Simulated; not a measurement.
**LiAsF6: ab initio molecular dynamics**

This session takes LiAsF6 and sets out to follow short trajectories in a supercell.

Program: an electronic-structure code. Level of theory: DFT PBEsol, scalar-relativistic, plane waves, PAW. These are calculated values, not measurements.

**1. Starting point**

Symmetry: R-3, No. 148, trigonal system. The conventional cell has a = 4.886 Å, b = 4.886 Å, c = 12.972 Å, α = 90.00°, β = 90.00°, γ = 120.00°. Li (site symmetry -3) is surrounded by 6 F at 2.00 Å. As (site symmetry -3) has 6 F at 1.74 Å as nearest neighbours. F (site symmetry 1) has 1 As at 1.74 Å and 1 Li at 2.00 Å as nearest neighbours.

Structure file:

```cif
data_structure
_symmetry_space_group_name_H-M 'P 1'
_symmetry_Int_Tables_number 1
_cell_length_a 5.1629
_cell_length_b 5.1629
_cell_length_c 5.1629
_cell_angle_alpha 56.486
_cell_angle_beta 56.486
_cell_angle_gamma 56.486
_cell_volume 89.41
loop_
_atom_site_label
_atom_site_type_symbol
_atom_site_fract_x
_atom_site_fract_y
_atom_site_fract_z
_atom_site_occupancy
Li1 Li 0.50000 0.50000 0.50000 1
As1 As 0.00000 0.00000 0.00000 1
F1 F 0.88810 0.64999 0.22923 1
F2 F 0.22923 0.88810 0.64999 1
F3 F 0.64999 0.22923 0.88810 1
F4 F 0.77077 0.11190 0.35001 1
F5 F 0.35001 0.77077 0.11190 1
F6 F 0.11190 0.35001 0.77077 1
```

Source of the structure: the Materials Project (structure only).

**2. Probe: one point at the start**

Input file input.yaml:

```yaml
crystal:
  lattice:
    - [2.4431453124, 1.4105506038, 4.3240290862]
    - [-2.4431453124, 1.4105506038, 4.3240290862]
    - [0.0, -2.8211012076, 4.3240290862]
  atoms:
    - { symbol: Li, position: [0.5, 0.5, 0.5] }
    - { symbol: As, position: [0.0, 0.0, 0.0] }
    - { symbol: F, position: [0.88810436, 0.64998616, 0.22922947] }
    - { symbol: F, position: [0.22922947, 0.88810436, 0.64998616] }
    - { symbol: F, position: [0.64998616, 0.22922947, 0.88810436] }
    - { symbol: F, position: [0.77077053, 0.11189564, 0.35001384] }
    - { symbol: F, position: [0.35001384, 0.77077053, 0.11189564] }
    - { symbol: F, position: [0.11189564, 0.35001384, 0.77077053] }
basis:
  ecutwfc: 420
kpoints:
  mp_grid: { grid: [6, 6, 6] }
hamiltonian:
  xc: pbesol
scf:
  occupations: { method: gaussian, width: 0.1 }
output:
  forces: true
  stress: true
  eigenvalues: true
```

Started as:

```
dft run input.yaml --threads 4 --pin off --max-ram 5120MiB --backend cpu --events-out ev --progress --plain --runs-dir out
```

The log of the run, shortened:

```text
Warning: RAYON_NUM_THREADS=4 ignored (pool sized by the plan → 4); use --threads N
[...]
Pseudopotentials: kind: paw
Pseudopotential: Li, paw, valence charge 3, recommended cutoff 420 eV (normal), Li.paw
Pseudopotential: As, paw, valence charge 15, recommended cutoff 420 eV (normal), As.paw
Pseudopotential: F, paw, valence charge 7, recommended cutoff 420 eV (normal), F.paw
Functional definition: PBEsol
[...]
Crystal: 8 atoms, lattice volume = 89.408 Å³
Basis set: ecut = 420 eV, 1779 PW (Γ), exchange–correlation on 72×72×72 points (8 copies of the dense FFT grid, shifted against one another)
Bands: 38, of which v1, the nominal top of the filled ones, is band 30 counted from 1 (29 counted from 0)
Symmetry: 6 space group operations
Space group: R-3 (ITA 148), of the structure as read, at distance tolerance 4.5e-5 Å
k-points: 40 of 216
[...]
SCF iter   1: F=—  HF=-9821.153685 eV  |F-HF|=—  |Δ(HF+E_count)|=         —  Δρ=1.39e-2  dr2=1.03e-1  ethr=1.77e-3  ⟨swp⟩=5.3  Hψ=6766  notcnv=0  defer=67
[...]
SCF iter   6: F=-9821.120956 eV  HF=-9821.120956 eV  |F-HF|=5.95e-8  |Δ(HF+E_count)|=   2.12e-6  Δρ=8.55e-6  dr2=6.92e-8  ethr=1.67e-10  ⟨swp⟩=8.7  Hψ=6417  notcnv=0
[...]
SCF converged after 6 iterations
Free energy (F): -9821.120956 eV
[...]
E sigma→0 (E₀):  -9821.120956 eV
Fermi energy:    3.566957 eV
[...]
--- Forces (eV/Å), atoms counted from 1 ---
  atom   1  Li    -0.00000000     0.00000000     0.00000000
  atom   2  As     0.00000000     0.00000000     0.00000000
  atom   3  F      0.06128158    -0.06341924    -0.05380947
  atom   4  F      0.02428189     0.08478102    -0.05380947
  atom   5  F     -0.08556346    -0.02136178    -0.05380947
  atom   6  F     -0.02428189    -0.08478102     0.05380947
  atom   7  F      0.08556346     0.02136178     0.05380947
  atom   8  F     -0.06128158     0.06341924     0.05380947
[...]
--- Stress (GPa, compression-positive) ---
        2.739215      -0.000001      -0.000000
        0.000001       2.739215       0.000000
       -0.000000       0.000000       2.831939
  P = ⅓ Tr σ = 2.7701 GPa (27.701 kbar)
--- Band table (eV; the first three rows and the last of 40) ---
[...]
```

Run time: 2 s. Hardware: 4 threads of an Arm CPU, shared host; peak memory 0.46 GiB.

The cell is taken as given, not relaxed at this level.

**3. Reference: the perfect supercell**

Input file input.yaml:

```yaml
crystal:
  lattice:
    - [4.8862906248, 0.0, 0.0]
    - [0.0, 2.8211012076, -4.3240290862]
    - [0.0, 5.6422024152, 4.3240290862]
  atoms:
    - { symbol: Li, position: [0.0, 0.0, 0.5] }
    - { symbol: Li, position: [0.5, 0.5, 0.0] }
    - { symbol: As, position: [0.0, 0.0, 0.0] }
    - { symbol: As, position: [0.5, 0.5, 0.5] }
    - { symbol: F, position: [0.1190591, 0.00172527, 0.76904526] }
    - { symbol: F, position: [0.6190591, 0.50172527, 0.26904526] }
    - { symbol: F, position: [0.670562555, 0.791346925, 0.558666915] }
    - { symbol: F, position: [0.170562555, 0.291346925, 0.058666915] }
    - { symbol: F, position: [0.210378345, 0.672287825, 0.439607815] }
    - { symbol: F, position: [0.710378345, 0.172287825, 0.939607815] }
    - { symbol: F, position: [0.329437445, 0.208653075, 0.441333085] }
    - { symbol: F, position: [0.829437445, 0.708653075, 0.941333085] }
    - { symbol: F, position: [0.789621655, 0.327712175, 0.560392185] }
    - { symbol: F, position: [0.289621655, 0.827712175, 0.060392185] }
    - { symbol: F, position: [0.8809409, 0.99827473, 0.23095474] }
    - { symbol: F, position: [0.3809409, 0.49827473, 0.73095474] }
  symmetry: { detect: false }
basis:
  ecutwfc: 420
kpoints:
  mp_grid: { grid: [2, 2, 2], shift: [0.5, 0.5, 0.5] }
hamiltonian:
  xc: pbesol
scf:
  occupations: { method: gaussian, width: 0.1 }
output:
  forces: true
  stress: true
  eigenvalues: true
```

Started as:

```
dft run input.yaml --threads 4 --pin off --max-ram 5120MiB --backend cpu --events-out ev --progress --plain --runs-dir out
```

The log of the run, shortened:

```text
Warning: RAYON_NUM_THREADS=4 ignored (pool sized by the plan → 4); use --threads N
[...]
Pseudopotentials: kind: paw
Pseudopotential: Li, paw, valence charge 3, recommended cutoff 420 eV (normal), Li.paw
Pseudopotential: As, paw, valence charge 15, recommended cutoff 420 eV (normal), As.paw
Pseudopotential: F, paw, valence charge 7, recommended cutoff 420 eV (normal), F.paw
Functional definition: PBEsol
[...]
Crystal: 16 atoms, lattice volume = 178.817 Å³
Basis set: ecut = 420 eV, 3521 PW (Γ), exchange–correlation on 72×72×96 points (8 copies of the dense FFT grid, shifted against one another)
Bands: 76, of which v1, the nominal top of the filled ones, is band 60 counted from 1 (59 counted from 0)
Symmetry: 1 space group operations
k-points: 4 of 8 (time reversal used)
[...]
SCF iter   1: F=—  HF=-19642.315941 eV  |F-HF|=—  |Δ(HF+E_count)|=         —  Δρ=1.39e-2  dr2=2.09e-1  ethr=1.77e-3  ⟨swp⟩=5.0  Hψ=1307  notcnv=0  defer=25
[...]
SCF iter   7: F=-19642.249502 eV  HF=-19642.249502 eV  |F-HF|=5.64e-8  |Δ(HF+E_count)|=   1.55e-7  Δρ=8.88e-6  dr2=8.51e-8  ethr=8.33e-11  ⟨swp⟩=8.0  Hψ=1060  notcnv=0
[...]
SCF converged after 7 iterations
Free energy (F): -19642.249502 eV
[...]
E sigma→0 (E₀):  -19642.249502 eV
Fermi energy:    3.818710 eV
[...]
--- Forces (eV/Å), atoms counted from 1 ---
  atom   1  Li    -0.00000089     0.00000234    -0.00000050
  atom   2  Li    -0.00000049     0.00000249    -0.00000140
  atom   3  As    -0.00000520     0.00000312    -0.00000320
  atom   4  As    -0.00000522     0.00000139    -0.00000174
  atom   5  F      0.06263275    -0.06320812    -0.05443870
  atom   6  F      0.06263271    -0.06320632    -0.05443803
  atom   7  F      0.02793277     0.08600173    -0.05673849
  atom   8  F      0.02793374     0.08600260    -0.05673947
[...]
--- Stress (GPa, compression-positive) ---
        2.737822      -0.002690       0.000713
       -0.002689       2.731604       0.004252
        0.000712       0.004252       2.834337
  P = ⅓ Tr σ = 2.7679 GPa (27.679 kbar)
--- Band table (eV) ---
[...]
```

Run time: 1.9 s. Hardware: 4 threads of an Arm CPU, shared host; peak memory 0.52 GiB.

**4. Dynamics at 1800 K**

51 steps of 3 fs with a Nosé–Hoover thermostat, velocities drawn for 1800 K, at 1.06 times the reference volume.

input.yaml: that of step 3 with these lines changed.

```diff
@@ -2,5 +2,5 @@
   lattice:
-    - [4.8862906248, 0.0, 0.0]
-    - [0.0, 2.8211012076, -4.3240290862]
-    - [0.0, 5.6422024152, 4.3240290862]
+    - [4.9821245752, 0.0, 0.0]
+    - [0.0, 2.8764309646, -4.4088355008]
+    - [0.0, 5.7528619292, 4.4088355008]
   atoms:
@@ -22,3 +22,2 @@
     - { symbol: F, position: [0.3809409, 0.49827473, 0.73095474] }
-  symmetry: { detect: false }
 basis:
@@ -30,3 +29,5 @@
 scf:
-  occupations: { method: gaussian, width: 0.1 }
+  occupations: { method: fermi_dirac, width: 0.1551 }
+  lower_state_search: "off"
+  convergence: { dr2_threshold: 1.0e-07 }
 output:
@@ -34,2 +35,8 @@
   stress: true
-  eigenvalues: true
+md:
+  timestep: 3.0
+  n_steps: 51
+  ensemble: nvt_nose_hoover
+  temperature: 1800.0
+  initial_velocities: maxwell_boltzmann
+  seed: 88672
```

Started as:

```
dft run input.yaml --threads 4 --pin off --max-ram 5120MiB --backend cpu --events-out ev --progress --plain --runs-dir out
```

The log of the run, shortened:

```text
Warning: md: disabling space-group detection — thermal motion breaks the input geometry's symmetry, so no spatial operation reduces the k-mesh or symmetrises the density; time reversal is kept, so that k and −k are solved as one point where they differ and the mesh holds both, and exact [...]
Warning: output.stress: scf.convergence.dr2_threshold = 1e-7 eV (the SCF's general default) is looser than the 1.6e-9 eV advised for a printed stress (1e-10 eV for each atom of the cell: 16). What an SCF threshold leaves in a stress goes as its square root, and in the free energy as the [...]
Warning: RAYON_NUM_THREADS=4 ignored (pool sized by the plan → 4); use --threads N
band count auto-derived: 77 (N_el = 120.0; filled up to band 60; 76 by the electrons, moments and atoms)
[...]
Pseudopotentials: kind: paw
Pseudopotential: Li, paw, valence charge 3, recommended cutoff 420 eV (normal), Li.paw
Pseudopotential: As, paw, valence charge 15, recommended cutoff 420 eV (normal), As.paw
Pseudopotential: F, paw, valence charge 7, recommended cutoff 420 eV (normal), F.paw
Functional definition: PBEsol
[...]
Crystal: 16 atoms, lattice volume = 189.546 Å³
Basis set: ecut = 420 eV, 3723 PW (Γ), exchange–correlation on 72×72×100 points (8 copies of the dense FFT grid, shifted against one another)
Bands: 77, of which v1, the nominal top of the filled ones, is band 60 counted from 1 (59 counted from 0)
Symmetry: 1 space group operations
k-points: 4 of 8 (time reversal used)
[...]
SCF iter   1: F=—  HF=-19642.273155 eV  |F-HF|=—  |Δ(HF+E_count)|=         —  Δρ=1.35e-2  dr2=2.14e-1  ethr=1.77e-3  ⟨swp⟩=4.5  Hψ=1231  notcnv=0  defer=27
[...]
md step     0: t =     0.00 fs  T =  1800.0 K  F+E_penalty+E_count = -19642.20589515 eV  E_kin = 3.490020 eV  conserved = -19638.71587518 eV  P_inst = -1.5842 GPa  (7 SCF iters)
[...]
md step     1: t =     3.00 fs  T =  1745.7 K  F+E_penalty+E_count = -19642.10127188 eV  E_kin = 3.384730 eV  conserved = -19638.71656436 eV  P_inst = -0.5810 GPa  (8 SCF iters)
[...]
md step     2: t =     6.00 fs  T =  1555.9 K  F+E_penalty+E_count = -19641.72725003 eV  E_kin = 3.016821 eV  conserved = -19638.71069462 eV  P_inst = 1.1173 GPa  (8 SCF iters)
[... from here on, the SCF cycles and remarks between the steps are left out ...]
```

**5. The log goes on: dynamics (nvt_nose_hoover) at 1800 K, volume x 1.06**

Output, continued, shortened:

```text
md step     3: t =     9.00 fs  T =  1284.2 K  F+E_penalty+E_count = -19641.18671670 eV  E_kin = 2.489900 eV  conserved = -19638.69797388 eV  P_inst = 3.0445 GPa  (8 SCF iters)
[...]
md step    15: t =    45.00 fs  T =  1170.5 K  F+E_penalty+E_count = -19640.84461758 eV  E_kin = 2.269391 eV  conserved = -19638.70280241 eV  P_inst = 1.6513 GPa  (5 SCF iters)
[...]
md step    27: t =    81.00 fs  T =  1168.3 K  F+E_penalty+E_count = -19640.45029379 eV  E_kin = 2.265288 eV  conserved = -19638.70376027 eV  P_inst = 2.3562 GPa  (6 SCF iters)
[...]
md step    39: t =   117.00 fs  T =   976.5 K  F+E_penalty+E_count = -19639.57947928 eV  E_kin = 1.893395 eV  conserved = -19638.68843762 eV  P_inst = 6.7167 GPa  (6 SCF iters)
[...]
E sigma→0 (E₀):  -19639.678184 eV
Entropy (-TS):   -0.000011 eV (-0.001 meV/atom)
Fermi energy:    3.405241 eV
[...]
--- Forces (eV/Å), atoms counted from 1 ---
  atom   1  Li    -0.73241098     0.31627927     2.08200032
  atom   2  Li    -0.30925468    -0.31666204     0.56402661
  atom   3  As     1.01892247    -0.69611299    -3.76436267
  atom   4  As     0.85458692     1.87546695    -0.02655527
  atom   5  F     -0.47890760    -1.47231654     0.55006657
  atom   6  F      1.24057311    -1.62716689    -1.08832713
  atom   7  F      0.08559099    -0.03973762     0.40037793
  atom   8  F      1.39388120     0.49273829     1.47336935
[...]
--- Stress (GPa, compression-positive) ---
        2.244190       1.766995      -4.238610
        1.766992       5.717567       4.646974
       -4.238611       4.646980       1.395868
  P = ⅓ Tr σ = 3.1192 GPa (31.192 kbar)
--- MD trajectory: 51 steps, t = 0.0 → 153.0 fs ---
  final state: T = 1241.6 K   F+E_penalty+E_count = -19639.67818959 eV   E_kin = 2.407299 eV
  conserved energy: peak-to-peak 3.696e-2 eV (2.310e-3 eV/atom) over 153.0 fs
```

Wall time 86 s (4 threads of an Arm CPU, shared host); peak memory 0.59 GiB.

(Continued in part 2 of 2.)

Hardware used for the timed runs behind this: 4 threads of Arm Neoverse V1 (where recorded). Some machines were shared with other jobs. The program was a development build.
